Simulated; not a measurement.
Predict the output of the script below (unnamed code through its Python package).

Script `bands_vru.py`:
```python
import dft as az
import numpy as np

lattice = az.Lattice.of(
    [2.99, 0.0, 0.0],
    [0.0, 2.99, 0.0],
    [0.0, 0.0, 2.99],
)
sites = [
    ("V", [0.5, 0.5, 0.5]),
    ("Ru", [0.0, 0.0, 0.0]),
]
cell = az.Crystal(lattice=lattice)
for symbol, position in sites:
    cell = cell.atom(symbol, position)
cell = cell.moments(V=1.5)

path = [
    ("G", (0.0, 0.0, 0.0)),
    ("X", (0.0, 0.5, 0.0)),
    ("M", (0.5, 0.5, 0.0)),
    ("G", (0.0, 0.0, 0.0)),
]
job = (
    cell.calculation()
    .spin("collinear")
    .kpoints(7, 7, 7)
    .occupations(az.OccupationsMethod.FERMI_DIRAC, width=0.1)
    .band_structure([point for _, point in path], intervals=10)
    .bader_charges()
)
res = job.run()
report = res.report

print("%-22s %14.5f eV" % ("F = E - TS", report["free_energy_ev"]))
print("%-22s %14.5f eV" % ("E", report["internal_energy_ev"]))
print("%-22s %14.5f eV" % ("Harris-Foulkes", report["harris_foulkes_ev"]))
print("%-22s %14.5f eV" % ("Fermi level", report["fermi_energy_ev"]))

charges = res.bader_charges()
for atom in charges.atoms:
    print(f"Bader charge {atom.symbol:2s} {atom.partial_charge_e:+.3f} e")

used = report["setup"]
print("cutoffs (eV):", used["ecut_ev"], used["ecutrho_ev"], " FFT grid:", used["fft_dense"])
print("cell volume {:.3f} A^3, {} symmetry operations".format(used["cell_volume_ang3"], used["n_sym_ops"]))

bands = res.band_structure()
fermi = bands.fermi_energy_ev
for spin, channel in enumerate(bands.channels):
    print("channel", spin, "- levels within 6 eV of the Fermi level")
    for i, (label, _) in enumerate(path):
        levels = channel.eigenvalues_ev[i * 10] - fermi
        print(f"  {label:3s}", " ".join(f"{e:7.3f}" for e in levels if abs(e) < 6))
```

`python bands_vru.py` gives:
```text
DeckWarning: basis.ecutwfc = 420 eV, auto-derived from the records' recommended cutoffs: set by V (normal level)
RunWarning: the starting moments were not kept: the SCF closed with an absolute magnetisation of 9.8e-6 μB, where they sum to 1.5 μB in size (1 site). That is at most 0.1 of that sum. Measured as dr2_m measures the in/out step, that magnetisation stands 4.9e-11 eV from none, at or under the dr2_threshold of 1.0e-7 eV: [...]
F = E - TS                -8791.61300 eV
E                         -8791.52492 eV
Harris-Foulkes            -8791.61300 eV
Fermi level                  20.98382 eV
Bader charge V  +1.014 e
Bader charge Ru -1.014 e
cutoffs (eV): 420.0 1680.0  FFT grid: [20, 20, 20]
cell volume 26.731 A^3, 48 symmetry operations
channel 0 - levels within 6 eV of the Fermi level
  G    -5.709  -5.709  -2.092  -2.092  -2.092   0.680   0.680   2.265   2.265   2.265
  X    -5.050  -4.002  -3.822  -2.254  -2.254  -1.837  -0.877  -0.370  -0.370   0.681   1.766   2.468
  M    -5.852  -5.438  -3.777  -3.777   0.248   0.360   0.859   0.859   0.901   1.562   2.744   2.744
  G    -5.709  -5.709  -2.092  -2.092  -2.092   0.680   0.680   2.265   2.265   2.265
channel 1 - levels within 6 eV of the Fermi level
  G    -5.709  -5.709  -2.092  -2.092  -2.092   0.680   0.680   2.265   2.265   2.265
  X    -5.050  -4.002  -3.822  -2.254  -2.254  -1.837  -0.877  -0.370  -0.370   0.681   1.766   2.468
  M    -5.852  -5.438  -3.777  -3.777   0.248   0.360   0.859   0.859   0.901   1.562   2.744   2.744
  G    -5.709  -5.709  -2.092  -2.092  -2.092   0.680   0.680   2.265   2.265   2.265
```
(Warnings from the package without file and line, shortened.)

Notes:
- Absolute energies stand on the zero of these potentials, so only differences at equal settings mean something. A total without «per atom» is that of the cell as typed.
- The SCF didn't keep the moments it started from (some shrank, vanished or turned); what is printed is the state reached.
- The mesh is modest for a metal, so energies can be off by several to tens of meV an atom and pressures by half a GPa or more; differences at equal mesh fare better.
- Only differences from the Fermi energy are physical; the zero of the scale is a convention.
- No functional is typed, so the default, PBE, holds.
- The structure is a deposited one; some such entries were measured under pressure or heat, so a shift against it needn't be the functional's error alone.
- Gaps and levels are Kohn-Sham values on a finite set of k-points, without spin-orbit coupling.
- Cost: of the order of 18 core-seconds.

(Lines on the test bed's own set-up are left out of the output.)
